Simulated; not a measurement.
# GePH (triplet): correlated methods under varied settings at a displaced geometry (v2), part 2 of 2

Gaussian basis; the settings change from run to run. The steps go on from the part before.

## Step 6: MP2 on UHF/6-31G

The input, in.yaml:

```yaml
crystal:
  periodic: [false, false, false]
  atoms:
    - {symbol: Ge, position_ang: [0.049662, -0.033907, 0.682366]}
    - {symbol: P, position_ang: [-0.115212, 0.029514, -1.625999]}
    - {symbol: H, position_ang: [-0.038592, 1.536654, 0.789975]}
basis:
  gaussian: {orbitals: 6-31G}
magnetization: {spin_polarized: true, initial_magnetization: 2}
correlation: {method: mp2, electrons: all}
```

Run with:

```sh
> dft run in.yaml --threads 1 --pin off --events-out ev --progress --plain --max-ram 2393MiB
```

The log of the run:

```text
Functional definition: HF
  name "HF"
  cite "Fock, Z. Phys. 61, 126 (1930) doi:10.1007/BF01340294"
  parent pbe
  exchange = exact_x
  correlation = 0
422 factors; integrals over basis functions are off by at most 4.3e-4 eV
mean field evaluation 1: about -65747.7970 eV, gradient 8.1e0 eV
mean field evaluation 2: about -65747.8004 eV, gradient 8.1e0 eV
mean field evaluation 4: about -65748.7121 eV, gradient 1.8e0 eV
mean field evaluation 8: about -65748.9339 eV, gradient 7.5e-1 eV
mean field evaluation 16: about -65749.0965 eV, gradient 2.7e-6 eV
mean field evaluation 32: about -65749.0906 eV, gradient 2.4e-2 eV
mean field evaluation 64: about -65745.9034 eV, gradient 6.3e0 eV
mean field evaluation 96: about -65749.4900 eV, gradient 1.3e-1 eV
mean field evaluation 128: about -65749.3573 eV, gradient 1.0e0 eV
mean field -65749.49051483 eV, -2416.2492098145 hartree, gradient 4.2e-6 eV, S^2 2.220099; 14 other end points of the search recorded, 0 dependent functions left out
reference -65749.49051483 eV, -2416.2492098145 hartree; 25, 23 occupied and 19, 21 virtual orbitals, 422 factors
second order -7.49455336 eV of doubles, -0.00000000 eV of singles
Total energy: -65756.98506819 eV, -2416.5246295705 hartree
```

Run time: 3.1 s. Hardware: 1 thread of Arm Neoverse V2, shared host.

From the report: ⟨S²⟩ of the determinant 2.220 (pure triplet: 2.00).

## Step 7: MP2 on ROHF/cc-pVDZ

Changes to in.yaml since step 6:

```diff
@@ -7,4 +7,4 @@
 basis:
-  gaussian: {orbitals: 6-31G}
-magnetization: {spin_polarized: true, initial_magnetization: 2}
-correlation: {method: mp2, electrons: all}
+  gaussian: {orbitals: cc-pVDZ}
+magnetization: {spin_polarized: false, initial_magnetization: 2}
+correlation: {method: mp2, electrons: valence}
```

The command is unchanged.

The log of the run:

```text
Functional definition: HF
  name "HF"
  cite "Fock, Z. Phys. 61, 126 (1930) doi:10.1007/BF01340294"
  parent pbe
  exchange = exact_x
  correlation = 0
563 factors; integrals over basis functions are off by at most 1.1e-3 eV
mean field evaluation 1: about -65757.8875 eV, gradient 7.6e0 eV
mean field evaluation 2: about -65757.8906 eV, gradient 7.6e0 eV
mean field evaluation 4: about -65758.8340 eV, gradient 1.9e0 eV
mean field evaluation 8: about -65758.9168 eV, gradient 1.4e-1 eV
mean field evaluation 16: about -65756.1269 eV, gradient 4.3e0 eV
mean field evaluation 32: about -65757.9533 eV, gradient 1.8e-4 eV
mean field evaluation 64: about -65758.4675 eV, gradient 3.8e0 eV
mean field -65758.91777539 eV, -2416.5956552501 hartree, gradient 8.9e-6 eV, S^2 2.000000; 8 other end points of the search recorded, 0 dependent functions left out
mean field evaluation 96: about -65759.0587 eV, gradient 2.4e-1 eV
mean field evaluation 128: about -65758.5496 eV, gradient 1.5e0 eV
14 core orbitals not correlated: weight in the atoms' cores, before any rotation towards them, 1.000 or more for the frozen orbitals, at most 0.000 for the correlated occupied ones
reference -65758.91777539 eV, -2416.5956552501 hartree; 11, 9 occupied and 25, 27 virtual orbitals, 563 factors
second order -4.63623707 eV of doubles, -0.08447025 eV of singles
Total energy: -65763.63848271 eV, -2416.7691380443 hartree
```

Run time: 4.7 s. Hardware: 1 thread of Arm Neoverse V2, shared host.

## Step 8: MP2 on UHF/cc-pVDZ

Changes to in.yaml since step 7:

```diff
@@ -8,3 +8,4 @@
   gaussian: {orbitals: cc-pVDZ}
-magnetization: {spin_polarized: false, initial_magnetization: 2}
-correlation: {method: mp2, electrons: valence}
+magnetization: {spin_polarized: true, initial_magnetization: 2}
+correlation: {method: mp2, electrons: outside_noble_gas}
+output: {forces: true}
```

The command is unchanged.

The log of the run:

```text
Functional definition: HF
  name "HF"
  cite "Fock, Z. Phys. 61, 126 (1930) doi:10.1007/BF01340294"
  parent pbe
  exchange = exact_x
  correlation = 0
563 factors; integrals over basis functions are off by at most 1.1e-3 eV
mean field evaluation 1: about -65758.0136 eV, gradient 6.8e0 eV
mean field evaluation 2: about -65758.0168 eV, gradient 6.8e0 eV
mean field evaluation 4: about -65758.9161 eV, gradient 1.7e0 eV
mean field evaluation 8: about -65759.0587 eV, gradient 2.4e-1 eV
mean field evaluation 16: about -65759.0638 eV, gradient 3.3e-3 eV
mean field evaluation 32: about -65759.0638 eV, gradient 4.6e-6 eV
mean field evaluation 64: about -65758.1487 eV, gradient 1.5e0 eV
mean field evaluation 96: about -65758.2168 eV, gradient 1.1e0 eV
mean field -65759.09415669 eV, -2416.6021371433 hartree, gradient 2.0e-6 eV, S^2 2.229143; 12 other end points of the search recorded, 0 dependent functions left out
19 core orbitals not correlated: weight in the atoms' cores, before any rotation towards them, 0.999 or more for the frozen orbitals, at most 0.000 for the correlated occupied ones
reference -65759.09415669 eV, -2416.6021371433 hartree; 6, 4 occupied and 25, 27 virtual orbitals, 563 factors
second order -3.92886962 eV of doubles, -0.00000000 eV of singles
the calculation of the forces begins
Total energy: -65763.02302631 eV, -2416.7465204389 hartree
Atom 0 at     0.049662    -0.033907     0.682366 Å, force     0.064105    -0.364289     0.600618 eV/Å
Atom 1 at    -0.115212     0.029514    -1.625999 Å, force    -0.043435     0.040047    -0.587705 eV/Å
Atom 2 at    -0.038592     1.536654     0.789975 Å, force    -0.020670     0.324242    -0.012913 eV/Å
Dipole moment:     0.033143     0.051567     0.101170 e Å
```

Wall time 3.9 s (1 thread of Arm Neoverse V2, shared host).

From the report: ⟨S²⟩ of the determinant 2.229 (pure triplet: 2.00).

## Step 9: HF/cc-pVDZ

Changes to in.yaml since step 8:

```diff
@@ -8,4 +8,4 @@
   gaussian: {orbitals: cc-pVDZ}
-magnetization: {spin_polarized: true, initial_magnetization: 2}
-correlation: {method: mp2, electrons: outside_noble_gas}
-output: {forces: true}
+magnetization: {spin_polarized: false, initial_magnetization: 2}
+hamiltonian: {xc: hf}
+output: {forces: true, orbitals: {seedname: orbitals}}
```

Launched as before.

The log of the run:

```text
Functional definition: HF
  name "HF"
  cite "Fock, Z. Phys. 61, 126 (1930) doi:10.1007/BF01340294"
  parent pbe
  exchange = exact_x
  correlation = 0
563 factors; integrals over basis functions are off by at most 1.1e-3 eV
mean field evaluation 1: about -65757.8875 eV, gradient 7.6e0 eV
mean field evaluation 2: about -65757.8906 eV, gradient 7.6e0 eV
mean field evaluation 4: about -65758.8340 eV, gradient 1.9e0 eV
mean field evaluation 8: about -65758.9168 eV, gradient 1.4e-1 eV
mean field evaluation 16: about -65758.5479 eV, gradient 1.5e0 eV
mean field evaluation 32: about -65754.3144 eV, gradient 5.7e0 eV
mean field evaluation 64: about -65758.6059 eV, gradient 4.1e0 eV
mean field -65758.91777539 eV, -2416.5956552501 hartree, gradient 2.0e-5 eV, S^2 2.000000; 3 other end points of the search recorded, 0 dependent functions left out
the calculation of the forces begins
reference -65758.91777539 eV, -2416.5956552501 hartree; 25, 23 occupied and 25, 27 virtual orbitals, 563 factors
Total energy: -65758.91777539 eV, -2416.5956552501 hartree
Atom 0 at     0.049662    -0.033907     0.682366 Å, force     0.047621    -0.076393     0.615960 eV/Å
Atom 1 at    -0.115212     0.029514    -1.625999 Å, force    -0.047930    -0.054668    -0.734966 eV/Å
Atom 2 at    -0.038592     1.536654     0.789975 Å, force     0.000310     0.131060     0.119006 eV/Å
Dipole moment:     0.008612     0.027472     0.147489 e Å
```

Wall time 1.6 s (1 thread of Arm Neoverse V2, shared host).

## Step 10: MP2 on UHF/STO-3G

The input, in.yaml:

```yaml
crystal:
  periodic: [false, false, false]
  atoms:
    - {symbol: Ge, position_ang: [0.049662, -0.033907, 0.682366]}
    - {symbol: P, position_ang: [-0.115212, 0.029514, -1.625999]}
    - {symbol: H, position_ang: [-0.038592, 1.536654, 0.789975]}
basis:
  gaussian: {orbitals: STO-3G}
magnetization: {spin_polarized: true, initial_magnetization: 2}
correlation: {method: mp2, electrons: all}
output: {forces: true}
```

Same command.

The log of the run:

```text
Functional definition: HF
  name "HF"
  cite "Fock, Z. Phys. 61, 126 (1930) doi:10.1007/BF01340294"
  parent pbe
  exchange = exact_x
  correlation = 0
282 factors; integrals over basis functions are off by at most 1.4e-5 eV
mean field evaluation 1: about -65011.6143 eV, gradient 4.3e0 eV
mean field evaluation 2: about -65011.6216 eV, gradient 4.3e0 eV
mean field evaluation 4: about -65012.1629 eV, gradient 8.8e-1 eV
mean field evaluation 8: about -65012.2001 eV, gradient 3.7e-3 eV
mean field evaluation 16: about -65012.2613 eV, gradient 1.6e-2 eV
mean field evaluation 32: about -65011.6073 eV, gradient 9.8e-3 eV
mean field -65012.26135498 eV, -2389.1565379020 hartree, gradient 2.8e-6 eV, S^2 2.301891; 7 other end points of the search recorded, 0 dependent functions left out
reference -65012.26135498 eV, -2389.1565379020 hartree; 25, 23 occupied and 3, 5 virtual orbitals, 282 factors
second order -0.92392435 eV of doubles, -0.00000000 eV of singles
the calculation of the forces begins
Total energy: -65013.18527933 eV, -2389.1904914957 hartree
Atom 0 at     0.049662    -0.033907     0.682366 Å, force    -0.140265     1.632992    -0.583513 eV/Å
Atom 1 at    -0.115212     0.029514    -1.625999 Å, force     0.047954    -0.050937     0.643008 eV/Å
Atom 2 at    -0.038592     1.536654     0.789975 Å, force     0.092311    -1.582055    -0.059495 eV/Å
Dipole moment:     0.031103     0.050084    -0.097234 e Å
```

It took 0.66 s on 1 thread of Arm Neoverse V2, shared host.

From the report: ⟨S²⟩ of the determinant 2.302 (pure triplet: 2.00).

## Step 11: All runs side by side

Where basis and cores are those of an earlier UCCSDT(Q)/cc-pVDZ run (-65764.3556 eV), and the state is the same kind, the miss against it is given.

```tsv
level	correlated	functions	energy (eV)	from UCCSDT(Q) (meV)	time
MP2 on ROHF/STO-3G	outside noble gas	28	-65013.1546		1 s
CCSD/6-31G (on PBE0 orbitals)	outside noble gas	44	-65751.7850		3.2 s
CCSD(T) on ROHF/cc-pVDZ	outside noble gas	50	-65764.3060	49.7	0.87 s
FCI/STO-3G	outside noble gas	28	-65013.7780		1.3 s
MP2 on UHF/6-31G	all	44	-65756.9851		3.1 s
MP2 on ROHF/cc-pVDZ	valence	50	-65763.6385		4.7 s
MP2 on UHF/cc-pVDZ	outside noble gas	50	-65763.0230	1332.6	3.9 s
HF/cc-pVDZ		50	-65758.9178	5437.9	1.6 s
MP2 on UHF/STO-3G	all	28	-65013.1853		0.66 s
```

## Step 12: Outcome

This closing draws on all 2 parts.

| quantity | value |
| --- | --- |
| runs | 9 |
| quickest | MP2 on UHF/STO-3G, 0.66 s |
| slowest | MP2 on ROHF/cc-pVDZ, 4.7 s |

In words: Total energies in different bases, with other cores or another treatment of relativity can't be set against each other. MP2 on ROHF/cc-pVDZ took 7 times as long as MP2 on UHF/STO-3G; the jobs differ in more than the method. Among the correlated runs with a miss given, it spans +50 to +1333 meV. Hartree-Fock, CASSCF and CASCI lack dynamic correlation by design.
